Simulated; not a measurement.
# WCl₅F: one molecule under many settings

How do the results and run time of WCl₅F respond when the settings are drawn wide?

Method: the settings change from run to run; program: unnamed code, Gaussian basis.

### Step 1. The geometry

The structure was relaxed beforehand with PBE0-D4 in a triple-zeta def2 set. W takes a core potential in def2 sets; no spin-orbit term is included.

SMILES `[F][W]([Cl])([Cl])([Cl])([Cl])[Cl]`, 7 atoms, charge 0, spin multiplicity 1.

Atoms are counted from 1 here; the program's logs count them from 0.

Bond lengths: F1–W2 1.855 Å, W2–Cl3 2.284 Å, W2–Cl4 2.284 Å, W2–Cl5 2.284 Å, W2–Cl6 2.284 Å, W2–Cl7 2.272 Å. Angles: F1–W2–Cl3 88.5°, F1–W2–Cl4 88.5°, F1–W2–Cl5 88.5°, F1–W2–Cl6 88.5°, F1–W2–Cl7 180.0°, Cl3–W2–Cl4 90.0°, Cl3–W2–Cl5 177.0°, Cl3–W2–Cl6 90.0°, Cl3–W2–Cl7 91.5°, Cl4–W2–Cl5 90.0°, Cl4–W2–Cl6 177.0°, Cl4–W2–Cl7 91.5°, Cl5–W2–Cl6 90.0°, Cl5–W2–Cl7 91.5°, Cl6–W2–Cl7 91.5°.

### Step 2. wPBEh/x2c-TZVPPall

in.yaml

```yaml
crystal:
  periodic: [false, false, false]
  atoms:
    - {symbol: F, position_ang: [-1.133897, 0.067212, -1.498563]}
    - {symbol: W, position_ang: [-0.007007, -0.008666, -0.027097]}
    - {symbol: Cl, position_ang: [-1.811688, -0.578758, 1.251427]}
    - {symbol: Cl, position_ang: [0.357220, -2.214552, -0.493906]}
    - {symbol: Cl, position_ang: [1.726219, 0.566242, -1.398920]}
    - {symbol: Cl, position_ang: [-0.442674, 2.202027, 0.346430]}
    - {symbol: Cl, position_ang: [1.373026, -0.101605, 1.774927]}
basis:
  gaussian: {orbitals: x2c-TZVPPall}
hamiltonian: {xc: {name: wPBEh}}
output: {forces: true}
```

The run is started by

```
dft run in.yaml --threads 4 --pin off --events-out ev --progress --plain --max-ram 11315MiB
```

Log, cut to the lines that bear on the results:

```text
Functional definition: wPBEh
  name "wPBEh"
  cite "Heyd, Scuseria & Ernzerhof, J. Chem. Phys. 118, 8207 (2003) doi:10.1063/1.1564060"
  cite "Krukau, Vydrov, Izmaylov & Scuseria, J. Chem. Phys. 125, 224106 (2006) doi:10.1063/1.2404663"
  cite "Heyd & Scuseria, J. Chem. Phys. 120, 7274 (2004) doi:10.1063/1.1668634"
  cite "Ernzerhof & Perdew, J. Chem. Phys. 109, 3313 (1998) doi:10.1063/1.476928"
  cite "Perdew, Burke & Ernzerhof, Phys. Rev. Lett. 77, 3865 (1996) doi:10.1103/PhysRevLett.77.3865"
  parent pbe
[...]
2640 factors; their error is unknown
102 factors; integrals over basis functions are off by at most 6.7e-7 eV
[...]
mean field -504848.43948198 eV, -18552.8379524001 hartree, gradient 4.8e-5 eV, S^2 0.000000; 0 other end points of the search recorded, 0 dependent functions left out
[...]
reference -504848.43954713 eV, -18552.8379547940 hartree; 84, 84 occupied and 254, 254 virtual orbitals, 2640 factors
Total energy: -504848.43954713 eV, -18552.8379547940 hartree
Relativity: scalar
Atom 0 at    -1.133897     0.067212    -1.498563 Å, force     0.061083    -0.004105     0.079701 eV/Å
Atom 1 at    -0.007007    -0.008666    -0.027097 Å, force    -0.051672     0.003424    -0.067414 eV/Å
Atom 2 at    -1.811688    -0.578758     1.251427 Å, force     0.027890     0.008434    -0.018036 eV/Å
Atom 3 at     0.357220    -2.214552    -0.493906 Å, force    -0.004658     0.032981     0.008100 eV/Å
Atom 4 at     1.726219     0.566242    -1.398920 Å, force    -0.025120    -0.008619     0.021619 eV/Å
Atom 5 at    -0.442674     2.202027     0.346430 Å, force     0.007400    -0.033131    -0.004521 eV/Å
Atom 6 at     1.373026    -0.101605     1.774927 Å, force    -0.014923     0.001016    -0.019449 eV/Å
Dipole moment:     0.105594    -0.007103     0.137871 e Å
```

Wall time 36 s (4 threads of Arm Neoverse V2, shared host); peak memory 2.6 GiB.

Largest force 0.100 eV/Å, dipole 0.83 D.

### Step 3. PBE0-DH/def2-TZVPD

Set apart from the defaults: a point charge of 2.00 e beside it, the search for lower states set to light.

in.yaml: that of step 2 with these lines changed.

```diff
@@ -11,4 +11,5 @@
 basis:
-  gaussian: {orbitals: x2c-TZVPPall}
-hamiltonian: {xc: {name: wPBEh}}
+  gaussian: {orbitals: def2-TZVPD, point_charges: [{charge: 2.00, position_ang: [5.198, -0.950, -0.161]}]}
+hamiltonian: {xc: {name: PBE0-DH}}
+scf: {lower_state_search: light}
 output: {forces: true}
```

The command is unchanged.

Log, cut to the lines that bear on the results:

```text
Functional definition: PBE0-DH
  name "PBE0-DH"
  cite "Brémond & Adamo, J. Chem. Phys. 135, 024106 (2011) doi:10.1063/1.3604569"
  cite "Perdew, Burke & Ernzerhof, Phys. Rev. Lett. 77, 3865 (1996) doi:10.1103/PhysRevLett.77.3865"
[...]
1979 factors; integrals over basis functions are off by at most 6.5e-4 eV
[...]
mean field -67132.15337354 eV, -2467.0611326699 hartree, gradient 3.1e-6 eV, S^2 0.000000; 0 other end points of the search recorded, 0 dependent functions left out
26 core orbitals not correlated: weight in the atoms' cores, before any rotation towards them, 1.000 or more for the frozen orbitals, at most 0.000 for the correlated occupied ones
reference -67132.15342377 eV, -2467.0611345158 hartree; 28, 28 occupied and 259, 259 virtual orbitals, 1979 factors
second order -58.00880327 eV of doubles, -0.00000000 eV of singles
[...]
Total energy: -67139.40452418 eV, -2467.3276075409 hartree
Atom 0 at    -1.133897     0.067212    -1.498563 Å, force     0.777531    -0.033362     0.445737 eV/Å
Atom 1 at    -0.007007    -0.008666    -0.027097 Å, force    -3.666873     0.201572     0.548059 eV/Å
Atom 2 at    -1.811688    -0.578758     1.251427 Å, force     0.890283     0.165250    -0.448146 eV/Å
Atom 3 at     0.357220    -2.214552    -0.493906 Å, force     0.214192     0.096568    -0.044341 eV/Å
Atom 4 at     1.726219     0.566242    -1.398920 Å, force     1.555771     0.055374    -0.561862 eV/Å
Atom 5 at    -0.442674     2.202027     0.346430 Å, force     0.360930    -0.694023    -0.185377 eV/Å
Atom 6 at     1.373026    -0.101605     1.774927 Å, force     0.723352    -0.065446     0.356755 eV/Å
Dipole moment:    -1.333896     0.240671     0.313857 e Å
```

Wall time 63 s (4 threads of Arm Neoverse V2, shared host); peak memory 1.6 GiB.

Largest force 3.713 eV/Å, dipole 6.68 D.

### Step 4. HF/x2c-TZVPPall

Options: unrestricted orbitals.

in.yaml: that of step 3 with these lines changed.

```diff
@@ -11,5 +11,4 @@
 basis:
-  gaussian: {orbitals: def2-TZVPD, point_charges: [{charge: 2.00, position_ang: [5.198, -0.950, -0.161]}]}
-hamiltonian: {xc: {name: PBE0-DH}}
-scf: {lower_state_search: light}
-output: {forces: true}
+  gaussian: {orbitals: x2c-TZVPPall}
+magnetization: {spin_polarized: true, initial_magnetization: 0}
+hamiltonian: {xc: {name: HF}}
```

Same command.

Log, cut to the lines that bear on the results:

```text
Functional definition: HF
  name "HF"
  cite "Fock, Z. Phys. 61, 126 (1930) doi:10.1007/BF01340294"
  parent pbe
[...]
2312 factors; integrals over basis functions are off by at most 8.1e-4 eV
[...]
mean field -504624.51141019 eV, -18544.6087475456 hartree, gradient 2.0e-5 eV, S^2 0.000000; 0 other end points of the search recorded, 0 dependent functions left out
reference -504624.51141019 eV, -18544.6087475456 hartree; 84, 84 occupied and 254, 254 virtual orbitals, 2312 factors
Total energy: -504624.51141019 eV, -18544.6087475456 hartree
Relativity: scalar
```

It took 5.5 min on 4 threads of Arm Neoverse V2, shared host; peak memory 2.5 GiB.

⟨S²⟩ 0.000.

### Step 5. revPBE0/def2-TZVPD

Set apart from the defaults: charge +1, multiplicity 2, D3(BJ) dispersion, high accuracy.

in.yaml: that of step 4 with these lines changed.

```diff
@@ -11,4 +11,7 @@
 basis:
-  gaussian: {orbitals: x2c-TZVPPall}
-magnetization: {spin_polarized: true, initial_magnetization: 0}
-hamiltonian: {xc: {name: HF}}
+  gaussian: {orbitals: def2-TZVPD}
+total_charge: 1
+magnetization: {spin_polarized: true, initial_magnetization: 1}
+hamiltonian: {xc: {name: revPBE0}, dispersion: d3bj}
+accuracy: high
+output: {forces: true}
```

Launched as before.

Log, cut to the lines that bear on the results:

```text
Functional definition: revPBE0
  name "revPBE0"
  cite "Zhang & Yang, Phys. Rev. Lett. 80, 890 (1998) doi:10.1103/PhysRevLett.80.890"
  cite "Adamo & Barone, J. Chem. Phys. 110, 6158 (1999) doi:10.1063/1.478522"
  cite "Perdew, Burke & Ernzerhof, Phys. Rev. Lett. 77, 3865 (1996) doi:10.1103/PhysRevLett.77.3865"
[...]
4947 factors; integrals over basis functions are off by at most 1.1e-8 eV
[...]
mean field -67143.73443988 eV, -2467.4867290077 hartree, gradient 7.4e-8 eV, S^2 0.767460; 8 other end points of the search recorded, 0 dependent functions left out
[...]
reference -67143.73444894 eV, -2467.4867293406 hartree; 54, 53 occupied and 259, 260 virtual orbitals, 4947 factors
Total energy: -67144.57074797 eV, -2467.5174627633 hartree
Atom 0 at    -1.133897     0.067212    -1.498563 Å, force     0.252520    -0.017005     0.329696 eV/Å
Atom 1 at    -0.007007    -0.008666    -0.027097 Å, force     0.286599    -0.019258     0.374064 eV/Å
Atom 2 at    -1.811688    -0.578758     1.251427 Å, force    -0.057431    -0.006013    -0.023246 eV/Å
Atom 3 at     0.357220    -2.214552    -0.493906 Å, force    -0.026627    -0.029247    -0.048097 eV/Å
Atom 4 at     1.726219     0.566242    -1.398920 Å, force    -0.007138     0.010328    -0.060972 eV/Å
Atom 5 at    -0.442674     2.202027     0.346430 Å, force    -0.037950     0.033580    -0.036159 eV/Å
Atom 6 at     1.373026    -0.101605     1.774927 Å, force    -0.409973     0.027614    -0.535285 eV/Å
Dipole moment:     0.122510    -0.008252     0.159984 e Å
```

It took 4.1 min on 4 threads of Arm Neoverse V2, shared host; peak memory 4 GiB.

Largest force 0.675 eV/Å, ⟨S²⟩ 0.767.

### Step 6. wPBEh/def2-SVPD

Options: charge -1, multiplicity 2, the search for lower states set to full.

in.yaml: that of step 5 with these lines changed.

```diff
@@ -11,7 +11,7 @@
 basis:
-  gaussian: {orbitals: def2-TZVPD}
-total_charge: 1
+  gaussian: {orbitals: def2-SVPD}
+total_charge: -1
 magnetization: {spin_polarized: true, initial_magnetization: 1}
-hamiltonian: {xc: {name: revPBE0}, dispersion: d3bj}
-accuracy: high
+hamiltonian: {xc: {name: wPBEh}}
+scf: {lower_state_search: full}
 output: {forces: true}
```

Same command.

Log, cut to the lines that bear on the results:

```text
Functional definition: wPBEh
  name "wPBEh"
  cite "Heyd, Scuseria & Ernzerhof, J. Chem. Phys. 118, 8207 (2003) doi:10.1063/1.1564060"
  cite "Krukau, Vydrov, Izmaylov & Scuseria, J. Chem. Phys. 125, 224106 (2006) doi:10.1063/1.2404663"
  cite "Heyd & Scuseria, J. Chem. Phys. 120, 7274 (2004) doi:10.1063/1.1668634"
  cite "Ernzerhof & Perdew, J. Chem. Phys. 109, 3313 (1998) doi:10.1063/1.476928"
  cite "Perdew, Burke & Ernzerhof, Phys. Rev. Lett. 77, 3865 (1996) doi:10.1103/PhysRevLett.77.3865"
  parent pbe
[...]
1766 factors; integrals over basis functions are off by at most 6.4e-4 eV
143 factors; integrals over basis functions are off by at most 5.8e-7 eV
[...]
mean field -67124.74954090 eV, -2466.7890468386 hartree, gradient 1.4e-5 eV, S^2 0.754106; 11 other end points of the search recorded, 0 dependent functions left out
[...]
reference -67124.74959136 eV, -2466.7890486931 hartree; 55, 54 occupied and 138, 139 virtual orbitals, 1766 factors
Total energy: -67124.74959136 eV, -2466.7890486931 hartree
Atom 0 at    -1.133897     0.067212    -1.498563 Å, force    -0.607029     0.040882    -0.792694 eV/Å
Atom 1 at    -0.007007    -0.008666    -0.027097 Å, force    -0.136826     0.009166    -0.178611 eV/Å
Atom 2 at    -1.811688    -0.578758     1.251427 Å, force    -1.288398    -0.410865     0.932884 eV/Å
Atom 3 at     0.357220    -2.214552    -0.493906 Å, force     0.271990    -1.587709    -0.322819 eV/Å
Atom 4 at     1.726219     0.566242    -1.398920 Å, force     1.256965     0.412984    -0.973968 eV/Å
Atom 5 at    -0.442674     2.202027     0.346430 Å, force    -0.303444     1.589860     0.281747 eV/Å
Atom 6 at     1.373026    -0.101605     1.774927 Å, force     0.806741    -0.054319     1.053460 eV/Å
Dipole moment:     0.061957    -0.004163     0.080892 e Å
```

It took 2 min on 4 threads of Arm Neoverse V2, shared host; peak memory 1.2 GiB.

Largest force 1.643 eV/Å, ⟨S²⟩ 0.754.

### Step 7. B2GP-PLYP/def2-TZVPP

Set apart from the defaults: a grid of angular degree 11.

in.yaml: that of step 6 with these lines changed.

```diff
@@ -11,7 +11,4 @@
 basis:
-  gaussian: {orbitals: def2-SVPD}
-total_charge: -1
-magnetization: {spin_polarized: true, initial_magnetization: 1}
-hamiltonian: {xc: {name: wPBEh}}
-scf: {lower_state_search: full}
+  gaussian: {orbitals: def2-TZVPP, final_grid: {core_spheres: 5, valence_spheres: 4, degree: 11}}
+hamiltonian: {xc: {name: B2GP-PLYP}}
 output: {forces: true}
```

Same command.

Log, cut to the lines that bear on the results:

```text
Functional definition: B2GP-PLYP
  name "B2GP-PLYP"
  cite "Karton, Tarnopolsky, Lamère, Schatz & Martin, J. Phys. Chem. A 112, 12868 (2008) doi:10.1021/jp801805p"
  cite "Becke, Phys. Rev. A 38, 3098 (1988) doi:10.1103/PhysRevA.38.3098"
  cite "Lee, Yang & Parr, Phys. Rev. B 37, 785 (1988) doi:10.1103/PhysRevB.37.785"
[...]
1845 factors; integrals over basis functions are off by at most 5.0e-4 eV
[...]
mean field -67116.44797526 eV, -2466.4839699285 hartree, gradient 3.1e-6 eV, S^2 0.000000; 0 other end points of the search recorded, 0 dependent functions left out
26 core orbitals not correlated: weight in the atoms' cores, before any rotation towards them, 1.000 or more for the frozen orbitals, at most 0.000 for the correlated occupied ones
reference -67116.44812903 eV, -2466.4839755793 hartree; 28, 28 occupied and 243, 243 virtual orbitals, 1845 factors
second order -55.42636348 eV of doubles, -0.00000000 eV of singles
[...]
Total energy: -67136.40161988 eV, -2467.2172528431 hartree
Atom 0 at    -1.133897     0.067212    -1.498563 Å, force    -0.289922     0.019530    -0.378607 eV/Å
Atom 1 at    -0.007007    -0.008666    -0.027097 Å, force     0.136851    -0.009277     0.178717 eV/Å
Atom 2 at    -1.811688    -0.578758     1.251427 Å, force    -0.247435    -0.075003     0.158417 eV/Å
Atom 3 at     0.357220    -2.214552    -0.493906 Å, force     0.039813    -0.291640    -0.072781 eV/Å
Atom 4 at     1.726219     0.566242    -1.398920 Å, force     0.221206     0.076772    -0.192701 eV/Å
Atom 5 at    -0.442674     2.202027     0.346430 Å, force    -0.066069     0.293452     0.038498 eV/Å
Atom 6 at     1.373026    -0.101605     1.774927 Å, force     0.205557    -0.013833     0.268456 eV/Å
Dipole moment:     0.101582    -0.006832     0.132633 e Å
```

Wall time 36 s (4 threads of Arm Neoverse V2, shared host); peak memory 1.2 GiB.

Largest force 0.477 eV/Å, dipole 0.80 D.

### Step 8. PBE/def2-mTZVPP

Options: charge +1, multiplicity 2, restricted open-shell orbitals, density fitting with def2-universal-jkfit, relativity set to none.

in.yaml: that of step 7 with these lines changed.

```diff
@@ -11,4 +11,5 @@
 basis:
-  gaussian: {orbitals: def2-TZVPP, final_grid: {core_spheres: 5, valence_spheres: 4, degree: 11}}
-hamiltonian: {xc: {name: B2GP-PLYP}}
-output: {forces: true}
+  gaussian: {orbitals: def2-mTZVPP, fitting: {mean_field: def2-universal-jkfit}}
+total_charge: 1
+magnetization: {spin_polarized: false, initial_magnetization: 1}
+hamiltonian: {xc: {name: PBE}, pseudopotentials: {relativity: none}}
```

Same command.

Log, cut to the lines that bear on the results:

```text
Functional definition: PBE
  name "PBE"
  cite "Perdew, Burke & Ernzerhof, Phys. Rev. Lett. 77, 3865 (1996) doi:10.1103/PhysRevLett.77.3865"
  parent pbe
[...]
944 factors; integrals over basis functions are off by at most 1.6e0 eV
[...]
mean field -67127.90517369 eV, -2466.9050142046 hartree, gradient 1.3e-6 eV, S^2 0.750000; 12 other end points of the search recorded, 0 dependent functions left out
reference -67127.90521705 eV, -2466.9050157980 hartree; 54, 53 occupied and 141, 142 virtual orbitals, 944 factors
Total energy: -67127.90521705 eV, -2466.9050157980 hartree
```

It took 1.8 min on 4 threads of Arm Neoverse V2, shared host.

### Step 9. PBE0/def2-TZVPP

in.yaml: that of step 8 with these lines changed.

```diff
@@ -11,5 +11,4 @@
 basis:
-  gaussian: {orbitals: def2-mTZVPP, fitting: {mean_field: def2-universal-jkfit}}
-total_charge: 1
-magnetization: {spin_polarized: false, initial_magnetization: 1}
-hamiltonian: {xc: {name: PBE}, pseudopotentials: {relativity: none}}
+  gaussian: {orbitals: def2-TZVPP}
+hamiltonian: {xc: {name: PBE0}}
+output: {forces: true}
```

Launched as before.

Log, cut to the lines that bear on the results:

```text
Functional definition: PBE0
  name "PBE0"
  cite "Adamo & Barone, J. Chem. Phys. 110, 6158 (1999) doi:10.1063/1.478522"
  cite "Perdew, Burke & Ernzerhof, Phys. Rev. Lett. 77, 3865 (1996) doi:10.1103/PhysRevLett.77.3865"
  parent pbe
[...]
2181 factors; their error is unknown
[...]
mean field -67142.66745144 eV, -2467.4475179059 hartree, gradient 4.2e-5 eV, S^2 0.000000; 0 other end points of the search recorded, 0 dependent functions left out
[...]
reference -67142.66748494 eV, -2467.4475191370 hartree; 54, 54 occupied and 243, 243 virtual orbitals, 2181 factors
Total energy: -67142.66748494 eV, -2467.4475191370 hartree
Atom 0 at    -1.133897     0.067212    -1.498563 Å, force     0.044996    -0.003022     0.058697 eV/Å
Atom 1 at    -0.007007    -0.008666    -0.027097 Å, force    -0.066558     0.004425    -0.086852 eV/Å
Atom 2 at    -1.811688    -0.578758     1.251427 Å, force    -0.022768    -0.006726     0.013424 eV/Å
Atom 3 at     0.357220    -2.214552    -0.493906 Å, force     0.002924    -0.026103    -0.007306 eV/Å
Atom 4 at     1.726219     0.566242    -1.398920 Å, force     0.019223     0.006967    -0.018089 eV/Å
Atom 5 at    -0.442674     2.202027     0.346430 Å, force    -0.006498     0.026380     0.002639 eV/Å
Atom 6 at     1.373026    -0.101605     1.774927 Å, force     0.028681    -0.001921     0.037487 eV/Å
Dipole moment:     0.094093    -0.006328     0.122855 e Å
```

Run time: 16 s. Hardware: 4 threads of Arm Neoverse V2, shared host; peak memory 1.5 GiB.

Largest force 0.110 eV/Å, dipole 0.74 D.

### Step 10. B3LYP/def2-mTZVPP

Set apart from the defaults: D3(BJ) with three-body dispersion.

in.yaml: that of step 9 with these lines changed.

```diff
@@ -11,4 +11,4 @@
 basis:
-  gaussian: {orbitals: def2-TZVPP}
-hamiltonian: {xc: {name: PBE0}}
+  gaussian: {orbitals: def2-mTZVPP}
+hamiltonian: {xc: {name: B3LYP}, dispersion: d3bjatm}
 output: {forces: true}
```

The command is unchanged.

Log, cut to the lines that bear on the results:

```text
Functional definition: B3LYP
  name "B3LYP"
  cite "Stephens, Devlin, Chabalowski & Frisch, J. Phys. Chem. 98, 11623 (1994) doi:10.1021/j100096a001"
  cite "Becke, Phys. Rev. A 38, 3098 (1988) doi:10.1103/PhysRevA.38.3098"
  cite "Lee, Yang & Parr, Phys. Rev. B 37, 785 (1988) doi:10.1103/PhysRevB.37.785"
  cite "Vosko, Wilk & Nusair, Can. J. Phys. 58, 1200 (1980) doi:10.1139/p80-159"
[...]
1824 factors; integrals over basis functions are off by at most 2.0e-4 eV
[...]
mean field -67166.79434164 eV, -2468.3341647669 hartree, gradient 3.8e-5 eV, S^2 0.000000; 0 other end points of the search recorded, 0 dependent functions left out
[...]
reference -67166.79465356 eV, -2468.3341762298 hartree; 54, 54 occupied and 141, 141 virtual orbitals, 1824 factors
Total energy: -67167.61455054 eV, -2468.3643068881 hartree
Atom 0 at    -1.133897     0.067212    -1.498563 Å, force    -0.544756     0.036689    -0.711391 eV/Å
Atom 1 at    -0.007007    -0.008666    -0.027097 Å, force     0.091838    -0.006240     0.119978 eV/Å
Atom 2 at    -1.811688    -0.578758     1.251427 Å, force    -0.651950    -0.202196     0.441880 eV/Å
Atom 3 at     0.357220    -2.214552    -0.493906 Å, force     0.119589    -0.784093    -0.179041 eV/Å
Atom 4 at     1.726219     0.566242    -1.398920 Å, force     0.606669     0.205249    -0.501046 eV/Å
Atom 5 at    -0.442674     2.202027     0.346430 Å, force    -0.164898     0.787182     0.119879 eV/Å
Atom 6 at     1.373026    -0.101605     1.774927 Å, force     0.543507    -0.036591     0.709741 eV/Å
Dipole moment:     0.094963    -0.006387     0.123991 e Å
```

Wall time 7.5 s (4 threads of Arm Neoverse V2, shared host); peak memory 0.72 GiB.

Largest force 0.897 eV/Å, dipole 0.75 D.

### Step 11. The runs in one table

```csv
level,charge,multiplicity,geometry,functions,energy (eV),time
wPBEh/x2c-TZVPPall,0,1,relaxed,338,-504848.440,36 s
PBE0-DH/def2-TZVPD,0,1,"relaxed, point charge",313,-67139.405,63 s
HF/x2c-TZVPPall,0,1,relaxed,338,-504624.511,5.5 min
revPBE0/def2-TZVPD,1,2,relaxed,313,-67144.571,4.1 min
wPBEh/def2-SVPD,-1,2,relaxed,193,-67124.750,2 min
B2GP-PLYP/def2-TZVPP,0,1,relaxed,297,-67136.402,36 s
PBE/def2-mTZVPP,1,2,relaxed,195,-67127.905,1.8 min
PBE0/def2-TZVPP,0,1,relaxed,297,-67142.667,16 s
B3LYP/def2-mTZVPP,0,1,relaxed,195,-67167.615,7.5 s
```

### Step 12. What came out

| quantity | value |
| --- | --- |
| runs | 9 |
| quickest | B3LYP/def2-mTZVPP, 7.5 s |
| slowest | HF/x2c-TZVPPall, 5.5 min |
| spread of total energies, same state and geometry | 437712.0 eV |
| dipole, same state and geometry | 0.74 to 0.83 D |

Run time spans a factor of 44, from B3LYP/def2-mTZVPP to HF/x2c-TZVPPall. The jobs differ in tasks and options as well as level. The totals spread over 437712 eV; they can't be compared across methods or bases. Some of these runs are scalar-relativistic and others not, which shifts the totals of all-electron atoms past neon by several eV an atom and more; core potentials, where a basis has them, take the core out of the total altogether. At the PBE0-D4/def2-TZVP geometry and in the same state, the sound runs without point charges leave forces up to 0.90 eV/Å (B3LYP/def2-mTZVPP). At that geometry and state the dipole changes by 12 % between the lowest and highest value.
